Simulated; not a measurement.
**Cl₃GaH₂O: single points with varied inputs**

How do the results and run time of Cl₃GaH₂O respond when the settings are drawn wide?

Program: an electronic-structure code, Gaussian basis. Level of theory: the settings change from run to run. These are calculated values, not measurements.

## (1) The geometry

An earlier PBE0-D4 in a triple-zeta def2 set relaxation fixed the geometry.

SMILES `[OH2+][Ga-]([Cl])([Cl])[Cl]`, 7 atoms, charge 0, spin multiplicity 1.

Atoms are counted from 1 here; the program's logs count them from 0.

Bond lengths: O1–Ga2 2.077 Å, O1–H6 0.967 Å, O1–H7 0.967 Å, Ga2–Cl3 2.129 Å, Ga2–Cl4 2.152 Å, Ga2–Cl5 2.152 Å. Angles: Ga2–O1–H6 108.7°, Ga2–O1–H7 108.7°, H6–O1–H7 107.7°, O1–Ga2–Cl3 104.4°, O1–Ga2–Cl4 95.4°, O1–Ga2–Cl5 95.4°, Cl3–Ga2–Cl4 118.1°, Cl3–Ga2–Cl5 118.1°, Cl4–Ga2–Cl5 117.4°.

Coordinates:

```
O    -0.6358    0.5299    0.9079
Ga    0.5289   -0.5391   -0.4395
Cl    1.4398   -2.0621    0.7372
Cl   -1.1049   -1.0932   -1.7254
Cl    1.7373    1.1373   -1.0388
H    -1.5551    0.5062    0.6106
H    -0.3488    1.4528    0.9023
```

## (2) LC-wPBE/def2-SVP

This run has high accuracy.

Contents of in.yaml:

```yaml
crystal:
  periodic: [false, false, false]
  atoms:
    - {symbol: O, position_ang: [-0.635770, 0.529887, 0.907932]}
    - {symbol: Ga, position_ang: [0.528858, -0.539090, -0.439477]}
    - {symbol: Cl, position_ang: [1.439776, -2.062103, 0.737218]}
    - {symbol: Cl, position_ang: [-1.104862, -1.093182, -1.725411]}
    - {symbol: Cl, position_ang: [1.737269, 1.137295, -1.038784]}
    - {symbol: H, position_ang: [-1.555145, 0.506168, 0.610644]}
    - {symbol: H, position_ang: [-0.348825, 1.452826, 0.902278]}
basis:
  gaussian: {orbitals: def2-SVP}
hamiltonian: {xc: {name: LC-wPBE}}
accuracy: high
```

On the command line:

```sh
$ dft run in.yaml --threads 4 --pin off --events-out ev --progress --plain --max-ram 10444MiB
```

What it wrote:

```text
Functional definition: LC-wPBE
  name "LC-wPBE"
  cite "Vydrov & Scuseria, J. Chem. Phys. 125, 234109 (2006) doi:10.1063/1.2409292"
  cite "Heyd & Scuseria, J. Chem. Phys. 120, 7274 (2004) doi:10.1063/1.1668634"
  cite "Ernzerhof & Perdew, J. Chem. Phys. 109, 3313 (1998) doi:10.1063/1.476928"
  cite "Perdew, Burke & Ernzerhof, Phys. Rev. Lett. 77, 3865 (1996) doi:10.1103/PhysRevLett.77.3865"
  parent pbe
  parameter omega = 0.4/bohr
  exchange = pbe_x_sr(omega) + exact_x_lr(omega)
  correlation = pbe_c
2191 factors; integrals over basis functions are off by at most 4.4e-8 eV
580 factors; integrals over basis functions are off by at most 2.3e-9 eV
mean field evaluation 1: about -91989.3803 eV, gradient 4.3e1 eV
mean field evaluation 2: about -91990.2374 eV, gradient 4.2e1 eV
mean field evaluation 4: about -91992.7840 eV, gradient 1.0e0 eV
mean field evaluation 8: about -91992.7975 eV, gradient 3.4e-2 eV
mean field evaluation 16: about -91992.7975 eV, gradient 3.5e-6 eV
mean field -91992.79752944 eV, -3380.6729542491 hartree, gradient 2.8e-8 eV, S^2 0.000000; 0 other end points of the search recorded, 0 dependent functions left out
reference -91992.79752944 eV, -3380.6729542491 hartree; 46, 46 occupied and 64, 64 virtual orbitals, 2191 factors
Total energy: -91992.79752944 eV, -3380.6729542491 hartree
```

Run time: 2.6 s. Hardware: 4 threads of Intel Xeon Platinum 8375C at 2.90GHz, shared host; peak memory 0.46 GiB.

## (3) PBE0-DH/aug-cc-pVTZ

Options: atoms shaken by 0.15 Å, a grid of angular degree 23, finite nuclei, the search for lower states set to light.

Contents of in.yaml:

```yaml
crystal:
  periodic: [false, false, false]
  atoms:
    - {symbol: O, position_ang: [-0.431105, 0.646944, 0.616887]}
    - {symbol: Ga, position_ang: [0.597391, -0.425164, -0.419015]}
    - {symbol: Cl, position_ang: [1.291091, -2.119555, 0.667421]}
    - {symbol: Cl, position_ang: [-0.974310, -1.269310, -1.811152]}
    - {symbol: Cl, position_ang: [1.823685, 1.239999, -1.015230]}
    - {symbol: H, position_ang: [-1.782961, 0.548100, 0.502168]}
    - {symbol: H, position_ang: [-0.518571, 1.472151, 0.909250]}
basis:
  gaussian: {orbitals: aug-cc-pVTZ, final_grid: {core_spheres: 8, valence_spheres: 7, degree: 23}, nuclear_model: gaussian}
hamiltonian: {xc: {name: PBE0-DH}}
scf: {lower_state_search: light}
output: {forces: true}
```

Launched as before.

What it wrote, shortened:

```text
Functional definition: PBE0-DH
  name "PBE0-DH"
  cite "Brémond & Adamo, J. Chem. Phys. 135, 024106 (2011) doi:10.1063/1.3604569"
  cite "Perdew, Burke & Ernzerhof, Phys. Rev. Lett. 77, 3865 (1996) doi:10.1103/PhysRevLett.77.3865"
[...]
1756 factors; integrals over basis functions are off by at most 9.2e-4 eV
[...]
mean field -92001.84180986 eV, -3381.0053254242 hartree, gradient 5.1e-6 eV, S^2 0.000000; 0 other end points of the search recorded, 0 dependent functions left out
25 core orbitals not correlated: weight in the atoms' cores, before any rotation towards them, 1.000 or more for the frozen orbitals, at most 0.000 for the correlated occupied ones
reference -92001.84184474 eV, -3381.0053267061 hartree; 21, 21 occupied and 255, 255 virtual orbitals, 1756 factors
second order -34.03823671 eV of doubles, -0.00000000 eV of singles
[...]
Total energy: -92006.09662433 eV, -3381.1616869720 hartree
Atom 0 at    -0.431105     0.646944     0.616887 Å, force    -8.558384    -4.103162    -0.218690 eV/Å
Atom 1 at     0.597391    -0.425164    -0.419015 Å, force     0.619313    -1.702671    -2.345409 eV/Å
Atom 2 at     1.291091    -2.119555     0.667421 Å, force     0.205619     0.154309     0.196007 eV/Å
Atom 3 at    -0.974310    -1.269310    -1.811152 Å, force     0.679567     0.721488     0.666831 eV/Å
Atom 4 at     1.823685     1.239999    -1.015230 Å, force     0.272621    -0.193929    -0.162944 eV/Å
Atom 5 at    -1.782961     0.548100     0.502168 Å, force     5.929330    -0.400498     0.150181 eV/Å
Atom 6 at    -0.518571     1.472151     0.909250 Å, force     0.851934     5.524464     1.714025 eV/Å
Dipole moment:    -0.806605     0.840836     0.711524 e Å
```

It took 20 s on 4 threads of Intel Xeon Platinum 8375C at 2.90GHz, shared host; peak memory 1.4 GiB.

Largest force 9.494 eV/Å, dipole 6.56 D.

## (4) wB97M-V/cc-pVTZ-DK

Set apart from the defaults: finite nuclei.

Contents of in.yaml:

```yaml
crystal:
  periodic: [false, false, false]
  atoms:
    - {symbol: O, position_ang: [-0.635770, 0.529887, 0.907932]}
    - {symbol: Ga, position_ang: [0.528858, -0.539090, -0.439477]}
    - {symbol: Cl, position_ang: [1.439776, -2.062103, 0.737218]}
    - {symbol: Cl, position_ang: [-1.104862, -1.093182, -1.725411]}
    - {symbol: Cl, position_ang: [1.737269, 1.137295, -1.038784]}
    - {symbol: H, position_ang: [-1.555145, 0.506168, 0.610644]}
    - {symbol: H, position_ang: [-0.348825, 1.452826, 0.902278]}
basis:
  gaussian: {orbitals: cc-pVTZ-DK, nuclear_model: gaussian}
hamiltonian: {xc: {name: wB97M-V}}
```

Launched as before.

What it wrote, shortened:

```text
Functional definition: wB97M-V
  name "wB97M-V"
  cite "Mardirossian & Head-Gordon, J. Chem. Phys. 144, 214110 (2016) doi:10.1063/1.4952647"
  cite "Becke, J. Chem. Phys. 107, 8554 (1997) doi:10.1063/1.475007"
  cite "Vydrov & Van Voorhis, J. Chem. Phys. 133, 244103 (2010) doi:10.1063/1.3521275"
  # Of w^i u^j: cxij and so on, Table III.
[...]
  gx(w, u) = 1 - cx + cx01*u + cx10*w
  gss(w, u) = css00 + css04*u^4 + css10*w + css20*w^2 + css43*w^4*u^3
  gos(w, u) = cos00 + cos10*w + (cos20 + cos21*u)*w^2 + (cos60 + cos61*u)*w^6
[...]
      + integral(e_c_pw_mod_opposite_spin*gos(b97_w_opposite, b97_u_opposite)) + vv10(b, c)
1539 factors; their error is unknown
271 factors; integrals over basis functions are off by at most 2.6e-5 eV
[...]
mean field -92660.57751418 eV, -3405.2134160510 hartree, gradient 3.5e-5 eV, S^2 0.000000; 0 other end points of the search recorded, 0 dependent functions left out
reference -92660.57756005 eV, -3405.2134177365 hartree; 46, 46 occupied and 157, 157 virtual orbitals, 1539 factors
Total energy: -92660.57756005 eV, -3405.2134177365 hartree
Relativity: scalar
```

It took 7 s on 4 threads of Intel Xeon Platinum 8375C at 2.90GHz, shared host; peak memory 0.78 GiB.

## (5) wB97X-V/6-31G*

This run has charge -1, multiplicity 2, restricted open-shell orbitals, atoms shaken by 0.03 Å, the search for lower states set to full.

Contents of in.yaml:

```yaml
crystal:
  periodic: [false, false, false]
  atoms:
    - {symbol: O, position_ang: [-0.645013, 0.566399, 0.928495]}
    - {symbol: Ga, position_ang: [0.539468, -0.518818, -0.468205]}
    - {symbol: Cl, position_ang: [1.442952, -2.085659, 0.762159]}
    - {symbol: Cl, position_ang: [-1.107266, -1.095124, -1.729971]}
    - {symbol: Cl, position_ang: [1.740587, 1.124750, -1.014627]}
    - {symbol: H, position_ang: [-1.563295, 0.516955, 0.632754]}
    - {symbol: H, position_ang: [-0.330280, 1.410690, 0.943008]}
basis:
  gaussian: {orbitals: "6-31G*"}
total_charge: -1
magnetization: {spin_polarized: false, initial_magnetization: 1}
hamiltonian: {xc: {name: wB97X-V}}
scf: {lower_state_search: full}
output: {forces: true}
```

Launched as before.

What it wrote, shortened:

```text
Functional definition: wB97X-V
  name "wB97X-V"
  cite "Mardirossian & Head-Gordon, Phys. Chem. Chem. Phys. 16, 9904 (2014) doi:10.1039/C3CP54374A"
  cite "Becke, J. Chem. Phys. 107, 8554 (1997) doi:10.1063/1.475007"
  cite "Vydrov & Van Voorhis, J. Chem. Phys. 133, 244103 (2010) doi:10.1063/1.3521275"
[...]
      + integral(e_c_pw_opposite_spin*poly(b97_u_opposite, cos0, cos1)) + vv10(b, c)
992 factors; integrals over basis functions are off by at most 5.0e-4 eV
257 factors; integrals over basis functions are off by at most 2.6e-6 eV
[...]
mean field -92009.73926249 eV, -3381.2955514552 hartree, gradient 1.5e-5 eV, S^2 0.750000; 10 other end points of the search recorded, 0 dependent functions left out
[...]
reference -92009.73926226 eV, -3381.2955514467 hartree; 47, 46 occupied and 64, 65 virtual orbitals, 992 factors
Total energy: -92009.73926226 eV, -3381.2955514467 hartree
Atom 0 at    -0.645013     0.566399     0.928495 Å, force    -1.282027    -4.498536     0.978903 eV/Å
Atom 1 at     0.539468    -0.518818    -0.468205 Å, force    -0.056393    -1.123225     0.516384 eV/Å
Atom 2 at     1.442952    -2.085659     0.762159 Å, force     0.900394    -1.556337     1.378515 eV/Å
Atom 3 at    -1.107266    -1.095124    -1.729971 Å, force    -2.304431    -0.619326    -1.588035 eV/Å
Atom 4 at     1.740587     1.124750    -1.014627 Å, force     1.912310     2.876479    -0.822906 eV/Å
Atom 5 at    -1.563295     0.516955     0.632754 Å, force    -0.501361     0.323032    -0.317744 eV/Å
Atom 6 at    -0.330280     1.410690     0.943008 Å, force     1.331509     4.597914    -0.145116 eV/Å
Dipole moment:    -0.577967     0.708666     0.405087 e Å
```

Wall time 42 s (4 threads of Intel Xeon Platinum 8375C at 2.90GHz, shared host); peak memory 0.72 GiB.

Largest force 4.789 eV/Å.

## (6) rPW86-PBE/def2-SVPD

Set apart from the defaults: charge -1, multiplicity 2, a grid of angular degree 47.

Contents of in.yaml:

```yaml
crystal:
  periodic: [false, false, false]
  atoms:
    - {symbol: O, position_ang: [-0.635770, 0.529887, 0.907932]}
    - {symbol: Ga, position_ang: [0.528858, -0.539090, -0.439477]}
    - {symbol: Cl, position_ang: [1.439776, -2.062103, 0.737218]}
    - {symbol: Cl, position_ang: [-1.104862, -1.093182, -1.725411]}
    - {symbol: Cl, position_ang: [1.737269, 1.137295, -1.038784]}
    - {symbol: H, position_ang: [-1.555145, 0.506168, 0.610644]}
    - {symbol: H, position_ang: [-0.348825, 1.452826, 0.902278]}
basis:
  gaussian: {orbitals: def2-SVPD, final_grid: {core_spheres: 20, valence_spheres: 16, degree: 47}}
total_charge: -1
magnetization: {spin_polarized: true, initial_magnetization: 1}
hamiltonian: {xc: {name: rPW86-PBE}}
output: {forces: true}
```

Launched as before.

What it wrote, shortened:

```text
Functional definition: rPW86-PBE
  name "rPW86-PBE"
  cite "Murray, Lee & Langreth, J. Chem. Theory Comput. 5, 2754 (2009) doi:10.1021/ct900365q"
  cite "Perdew, Burke & Ernzerhof, Phys. Rev. Lett. 77, 3865 (1996) doi:10.1103/PhysRevLett.77.3865"
  parent pbe
[...]
1556 factors; their error is unknown
[...]
mean field -92068.19576035 eV, -3383.4437881282 hartree, gradient 7.9e-5 eV, S^2 0.750566; 1 other end points of the search recorded, 0 dependent functions left out
[...]
reference -92068.19586885 eV, -3383.4437921157 hartree; 47, 46 occupied and 111, 112 virtual orbitals, 1556 factors
Total energy: -92068.19586885 eV, -3383.4437921157 hartree
Atom 0 at    -0.635770     0.529887     0.907932 Å, force     0.667528    -1.094126     0.790439 eV/Å
Atom 1 at     0.528858    -0.539090    -0.439477 Å, force    -0.295713     0.315406     0.199582 eV/Å
Atom 2 at     1.439776    -2.062103     0.737218 Å, force     0.991407    -1.627159     1.181928 eV/Å
Atom 3 at    -1.104862    -1.093182    -1.725411 Å, force    -1.436721    -0.600113    -1.290932 eV/Å
Atom 4 at     1.737269     1.137295    -1.038784 Å, force     1.214573     1.480651    -0.650286 eV/Å
Atom 5 at    -1.555145     0.506168     0.610644 Å, force    -1.367309     0.137330    -0.308015 eV/Å
Atom 6 at    -0.348825     1.452826     0.902278 Å, force     0.226234     1.388011     0.077283 eV/Å
Dipole moment:    -0.019837     0.017082     0.026551 e Å
```

It took 6 s on 4 threads of Intel Xeon Platinum 8375C at 2.90GHz, shared host; peak memory 0.46 GiB.

Largest force 2.242 eV/Å, ⟨S²⟩ 0.751.

(Part 1 of 2 ends here.)
